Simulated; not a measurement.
# LuZn (Pm-3m): comparison of functionals at one structure

How far apart do the functionals lie for LuZn (Pm-3m) at one structure? Wanted for LuZn (Pm-3m): a comparison of functionals at one structure.

Program: the Python package of the program. The levels of theory stand in the script. These are calculated values, not measurements.

### 1 Starting point

It takes space group Pm-3m (No. 221, cubic). The conventional cell has a = 3.491 Å, b = 3.491 Å, c = 3.491 Å, α = 90.00°, β = 90.00°, γ = 90.00°. Lu (site symmetry m-3m) is surrounded by 8 Zn at 3.02 Å. Zn (site symmetry m-3m) is surrounded by 8 Lu at 3.02 Å.

No structure file is read: the coordinates are typed or built in the script.

### 2 The code

Contents of run_xc.py:

```python
"""Functional comparison for LuZn (totals differ with the potentials too)."""

import csv

import dft as az


def main() -> None:
    lattice = az.Lattice.of(
        [3.491, 0.0, 0.0],
        [0.0, 3.491, 0.0],
        [0.0, 0.0, 3.491],
    )
    sites = [
        ("Lu", [0.0, 0.0, 0.0]),
        ("Zn", [0.5, 0.5, 0.5]),
    ]
    crystal = az.Crystal(lattice=lattice)
    for symbol, position in sites:
        crystal = crystal.atom(symbol, position)

    calculation = (
        crystal.calculation()
        .occupations("cold", width=0.1)
        .basis(420)
        .kpoints(spacing=0.22)
        .forces()
        .stress()
    )

    rows = []
    for value in ["blyp", "pbesol", "lda"]:
        r = calculation.functional(value).run(threads=1).report
        rows.append((value, r["free_energy_ev"] / len(r["lattice"]["sites"]), r["n_iterations"], sum(r["stress_gpa"][i][i] for i in range(3)) / 3, max(abs(f) for row in r["forces_ev_ang"] for f in row), r["n_kpoints"]))

    with open("xc.csv", "w", newline="") as handle:
        writer = csv.writer(handle)
        writer.writerow(["functional", "F/atom (eV)", "iterations", "P (GPa)", "max component (eV/A)", "k-points"])
        writer.writerows([round(v, 5) if isinstance(v, float) else v for v in row] for row in rows)
    print(open("xc.csv").read())


if __name__ == "__main__":
    main()
```

### 3 What the engine is handed

The engine receives this input (first run):

```yaml
crystal:
  lattice:
    - [3.491, 0.0, 0.0]
    - [0.0, 3.491, 0.0]
    - [0.0, 0.0, 3.491]
  atoms:
    - { symbol: Lu, position: [0.0, 0.0, 0.0] }
    - { symbol: Zn, position: [0.5, 0.5, 0.5] }
basis:
  ecutwfc: 420.0
kpoints:
  mp_grid:
    kspacing: 0.22
hamiltonian:
  xc: blyp
scf:
  occupations:
    method: cold
    width: 0.1
output:
  forces: true
  stress: true
```

### 4 The run

The run is started by

```
$ python run_xc.py
```

The log of the run:

```text
functional,F/atom (eV),iterations,P (GPa),max component (eV/A),k-points
blyp,-9042.51511,9,2.52041,0.0,35
pbesol,-8946.51972,7,-3.59095,0.0,35
lda,-8869.92387,8,-6.65866,0.0,35
```

Run time: 7.2 s. Hardware: 1 thread of Arm Neoverse V2, shared host; peak memory 0.4 GiB.

### 5 Inputs of later runs

The engine's inputs for the other runs:

Run 2, against run 1:

```diff
@@ -15 +15 @@
-  xc: blyp
+  xc: pbesol
```

Run 3, against run 1:

```diff
@@ -15 +15 @@
-  xc: blyp
+  xc: lda
```

### 6 The runs side by side

The 3 runs, in the order started:

| run | functional | energy (eV/atom) | pressure (GPa) | SCF cycles | CPU time (s) |
| --- | --- | --- | --- | --- | --- |
| 1 | blyp | -9042.5151 | 2.52 | 9 | 2.3 |
| 2 | pbesol | -8946.5197 | -3.59 | 7 | 1.9 |
| 3 | lda | -8869.9239 | -6.66 | 8 | 2.1 |

Energies are free energies F = E - TS of the smeared occupations. Totals hang on method, basis and potentials, so only like runs compare.

### 7 Results

```
             quantity                         value
        runs compared                             3
pressure at this cell  -6.7 (lda) to 2.5 GPa (blyp)
```

What this shows: From lowest to highest: LDA (-6.7 GPa), PBEsol (-3.6 GPa) and BLYP (2.5 GPa). At a fixed cell a lower pressure usually means a smaller equilibrium volume, so LDA prefers the smallest cell and BLYP the largest. Reading the output:
- Forces vanish by symmetry here and test nothing.
- Pressure is positive in compression.
- Total energies of different functionals can't be compared; pressures, moments and gaps at this one structure can.
